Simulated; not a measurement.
# Hf3Te2: relaxation and set-up runs, part 4 of 4

The task: find the equilibrium structure of Hf3Te2, then run the references that a scan would need.

DFT LDA, scalar-relativistic, plane waves, PAW.

## Step 6: Normal modes

input.yaml reads:

```yaml
crystal:
  lattice:
    - [-1.8170189603, 1.8170189603, 8.7728669698]
    - [1.8170189603, -1.8170189603, 8.7728669698]
    - [1.8170189603, 1.8170189603, -8.7728669698]
  atoms:
    - { symbol: Hf, position: [0.9042901873, 0.9042901873, 0.0] }
    - { symbol: Hf, position: [0.0957098127, 0.0957098127, 0.0] }
    - { symbol: Hf, position: [0.5, 0.5, 0.0] }
    - { symbol: Te, position: [0.3303430059, 0.3303430059, 0.0] }
    - { symbol: Te, position: [0.6696569941, 0.6696569941, 0.0] }
basis:
  ecutwfc: 420
kpoints:
  mp_grid: { grid: [16, 16, 16] }
hamiltonian:
  xc: lda
  pseudopotentials: { kind: paw, paw: { folder: soft_1 } }
scf:
  occupations: { method: gaussian, width: 0.15 }
output:
  eigenvalues: true
phonons:
  method: fd
  supercell: [1, 1, 1]
  amplitude: 0.02
  eigenvectors: true
  dielectric: false
```

Started as:

```
> dft run input.yaml --threads 4 --pin off --max-ram 8192MiB --backend cpu --events-out ev --progress --plain --runs-dir out
```

The log of the run:

```text
Warning: <dir> the record states the generating functional pbe (its physics header spells it `PBE`), which answers neither for hamiltonian.xc's functional nor for the lda family's — results may be inconsistent (PPs are generated against a specific XC)
Warning: <dir> the record states the generating functional pbe (its physics header spells it `PBE`), which answers neither for hamiltonian.xc's functional nor for the lda family's — results may be inconsistent (PPs are generated against a specific XC)
Warning: RAYON_NUM_THREADS=4 ignored (pool sized by the plan → 4); use --threads N
Engine: dft, aarch64-unknown-linux-gnu
Pseudopotentials: kind: paw
Pseudopotential: Hf, paw, valence charge 26, recommended cutoff 420 eV (normal), <dir>
Pseudopotential: Te, paw, valence charge 16, recommended cutoff 420 eV (normal), <dir>
Functional definition: SPW92
  exchange = slater_x
  correlation = pw_c
Crystal: 5 atoms, lattice volume = 115.857 Å³
Basis set: ecut = 420 eV, 2249 PW (Γ)
Bands: 66, of which v1, the nominal top of the filled ones, is band 55 counted from 1 (54 counted from 0)
Symmetry: 16 space group operations
k-points: 349 of 4096
Non-local potential: Hf, projectors of the file, l = 0: 3, l = 1: 2, l = 2: 2, l = 3: 3
Non-local potential: Te, projectors of the file, l = 0: 2, l = 1: 2, l = 2: 2, l = 3: 1
PAW form: soft (Blöchl's): semilocal exchange-correlation on the pseudo side does not see the compensation charge
PAW frozen core: Hf, regenerated for the run's functional, and the local potential with it (the file was generated under x = pbe(κ = 0.804, μ = 0.2195149727645171), c = pbe(β = 0.06672455060314922))
PAW frozen core: Te, regenerated for the run's functional, and the local potential with it (the file was generated under x = pbe(κ = 0.804, μ = 0.2195149727645171), c = pbe(β = 0.06672455060314922))
PAW one-centre angular grid: Hf, 590 points (default); XC on 64 Gauss nodes
PAW one-centre angular grid: Te, 590 points (default); XC on 64 Gauss nodes
Initial density: superposition of atomic densities (chi_scale 0.1, normalization cell, long waves kept (reshape's long-wave potential 0.92 eV rms))
Initial wavefunctions: pseudopotential atomic-orbital guess
Functional: x = slater, c = lda
SCF iter   1: F=—  HF=-60121.670064 eV  |F-HF|=—  |Δ(HF+E_count)|=         —  Δρ=1.49e-1  dr2=3.03e2  ethr=3.10e-3  ⟨swp⟩=6.0  Hψ=76490  notcnv=0
preconditioner: auto → Kerker (q_TF=auto, 2.705 Å⁻¹)  [metal: Δε(μ)=0.010 eV  Ē_g=20.979 eV  σ=0.150 eV  W_gap=0.04  n_scr=42 (ndim 8)  ℏωp=35.2 eV  f_vac=0.000  D(μ)=1.75/eV (n_scr^D=4)]
SCF iter   2: F=—  HF=-60105.764583 eV  |F-HF|=—  |Δ(HF+E_count)|=    1.59e1  Δρ=9.73e-2  dr2=1.52e2  ethr=3.10e-3  ⟨swp⟩=3.3  Hψ=49526  notcnv=0  defer=859
SCF iter   3: F=—  HF=-60092.788320 eV  |F-HF|=—  |Δ(HF+E_count)|=    1.30e1  Δρ=3.50e-2  dr2=6.52e0  ethr=3.10e-3  ⟨swp⟩=4.2  Hψ=69675  notcnv=0  defer=856
SCF iter   4: F=—  HF=-60090.714856 eV  |F-HF|=—  |Δ(HF+E_count)|=    2.07e0  Δρ=2.69e-2  dr2=1.87e0  ethr=3.10e-3  ⟨swp⟩=3.6  Hψ=57419  notcnv=0  defer=995
SCF iter   5: F=—  HF=-60090.303230 eV  |F-HF|=—  |Δ(HF+E_count)|=   4.12e-1  Δρ=8.78e-3  dr2=3.00e-1  ethr=1.70e-3  ⟨swp⟩=3.1  Hψ=35405  notcnv=0  defer=991
SCF iter   6: F=—  HF=-60090.240626 eV  |F-HF|=—  |Δ(HF+E_count)|=   6.26e-2  Δρ=4.03e-3  dr2=4.99e-2  ethr=2.73e-4  ⟨swp⟩=2.6  Hψ=37891  notcnv=0  defer=962
SCF iter   7: F=—  HF=-60090.240445 eV  |F-HF|=—  |Δ(HF+E_count)|=   1.81e-4  Δρ=2.57e-3  dr2=9.66e-3  ethr=4.53e-5  ⟨swp⟩=2.1  Hψ=41755  notcnv=0  defer=956
SCF iter   8: F=—  HF=-60090.228844 eV  |F-HF|=—  |Δ(HF+E_count)|=   1.16e-2  Δρ=1.13e-3  dr2=2.14e-3  ethr=8.78e-6  ⟨swp⟩=2.4  Hψ=41886  notcnv=0  defer=955
SCF iter   9: F=—  HF=-60090.228441 eV  |F-HF|=—  |Δ(HF+E_count)|=   4.03e-4  Δρ=3.52e-4  dr2=2.14e-4  ethr=1.95e-6  ⟨swp⟩=2.0  Hψ=40632  notcnv=0  defer=949
SCF iter  10: F=—  HF=-60090.228425 eV  |F-HF|=—  |Δ(HF+E_count)|=   1.66e-5  Δρ=1.05e-4  dr2=2.28e-5  ethr=1.95e-7  ⟨swp⟩=2.0  Hψ=28298  notcnv=0  defer=943
[... 5 lines left out ...]
the search or the solves at the SCF's close seem to have found levels that the self-consistency loop had missed (the run counts 1). By its estimate they hold under 1e-12 electrons; where the run keeps them, the occupations were computed again with them
SCF 1 converged in 15 iterations: F = -60090.228353 eV  dr2 = 5.17e-10
Symmetry: 4 space group operations
k-points: 621 of 4096 (time reversal used)
Initial density: handed on by an earlier stage of this run
Initial wavefunctions: those handed on with the density
[... 2 lines left out ...]
preconditioner: auto → Kerker (q_TF=auto, 2.705 Å⁻¹)  [metal: Δε(μ)=0.007 eV  Ē_g=16.562 eV  σ=0.150 eV  W_gap=0.03  n_scr=42 (ndim 8)  ℏωp=31.6 eV  f_vac=0.005  D(μ)=2.37/eV (n_scr^D=12)]
[... 9 lines left out ...]
SCF 2 converged in 10 iterations: F = -60090.227241 eV  dr2 = 8.71e-12
Symmetry: 8 space group operations
k-points: 349 of 4096 (time reversal used)
[... 2 lines left out ...]
preconditioner: auto → Kerker (q_TF=auto, 2.705 Å⁻¹)  [metal: Δε(μ)=0.008 eV  Ē_g=16.562 eV  σ=0.150 eV  W_gap=0.03  n_scr=42 (ndim 8)  ℏωp=31.6 eV  f_vac=0.005  D(μ)=2.39/eV (n_scr^D=12)]
[... 7 lines left out ...]
SCF iter   9: F=—  HF=-60090.225468 eV  |F-HF|=—  |Δ(HF+E_count)|=   4.04e-8  Δρ=2.56e-6  dr2=1.18e-8  ethr=4.28e-11  ⟨swp⟩=2.7  Hψ=41719  notcnv=0  defer=861
SCF iter  10: F=—  HF=-60090.225468 eV  |F-HF|=—  |Δ(HF+E_count)|=   7.32e-9  Δρ=1.09e-6  dr2=1.97e-9  ethr=1.07e-11  ⟨swp⟩=2.0  Hψ=41145  notcnv=0  defer=861
SCF iter  11: F=—  HF=-60090.225468 eV  |F-HF|=—  |Δ(HF+E_count)|=  2.98e-10  Δρ=4.51e-7  dr2=2.90e-10  ethr=1.79e-12  ⟨swp⟩=2.0  Hψ=33252  notcnv=0  defer=861
SCF iter  12: F=-60090.225468 eV  HF=-60090.225468 eV  |F-HF|=1.16e-10  |Δ(HF+E_count)|=  2.18e-11  Δρ=1.93e-7  dr2=6.13e-11  ethr=1.00e-12  ⟨swp⟩=5.4  Hψ=100159  notcnv=0
SCF 3 converged in 12 iterations: F = -60090.225468 eV  dr2 = 6.13e-11
Symmetry: 2 space group operations
k-points: 1098 of 4096 (time reversal used)
iter 1 solved again at ethr=1.53e-6 eV; its pass at ethr=3.10e-3 eV (dr2=1.68e-3 eV) is discarded
SCF iter   1: F=—  HF=-60090.226938 eV  |F-HF|=—  |Δ(HF+E_count)|=         —  Δρ=1.03e-3  dr2=1.63e-3  ethr=1.53e-6  ⟨swp⟩=2.2  Hψ=301763  notcnv=0  defer=2862
preconditioner: auto → Kerker (q_TF=auto, 2.705 Å⁻¹)  [metal: Δε(μ)=0.006 eV  Ē_g=16.562 eV  σ=0.150 eV  W_gap=0.02  n_scr=42 (ndim 8)  ℏωp=31.6 eV  f_vac=0.005  D(μ)=2.38/eV (n_scr^D=12)]
SCF iter   2: F=—  HF=-60090.226570 eV  |F-HF|=—  |Δ(HF+E_count)|=   3.68e-4  Δρ=5.91e-4  dr2=6.47e-4  ethr=1.48e-6  ⟨swp⟩=1.0  Hψ=69130  notcnv=0  defer=2862
SCF iter   3: F=—  HF=-60090.226384 eV  |F-HF|=—  |Δ(HF+E_count)|=   1.86e-4  Δρ=1.89e-4  dr2=2.03e-5  ethr=5.88e-7  ⟨swp⟩=2.0  Hψ=115293  notcnv=0  defer=2862
SCF iter   4: F=—  HF=-60090.226381 eV  |F-HF|=—  |Δ(HF+E_count)|=   3.42e-6  Δρ=6.99e-5  dr2=6.30e-6  ethr=1.85e-8  ⟨swp⟩=2.0  Hψ=128129  notcnv=0  defer=2862
SCF iter   5: F=—  HF=-60090.226323 eV  |F-HF|=—  |Δ(HF+E_count)|=   5.76e-5  Δρ=3.16e-5  dr2=1.13e-6  ethr=5.73e-9  ⟨swp⟩=2.0  Hψ=115204  notcnv=0  defer=2862
```

Wall time 14 min (4 threads of Arm Neoverse N1, shared host).

The run hit its time limit, so its numbers aren't used.

## Step 7: Summary of results

What follows sums up all 4 parts. Changes of volume or cell count from the first structure of part 1.

| quantity | value |
| --- | --- |
| relaxed cell (conventional) | a = 3.634 Å, b = 3.634 Å, c = 17.546 Å, α = 90.00°, β = 90.00°, γ = 90.00° |
| space group (0.01 Å) | I4/mmm (No. 139) |
| volume | 23.17 Å³/atom |
| gap on the mesh | none (metal) |

What this shows: The relaxed volume is 8.8 % smaller than at the start. Spin-orbit coupling is left out for Hf, Te.
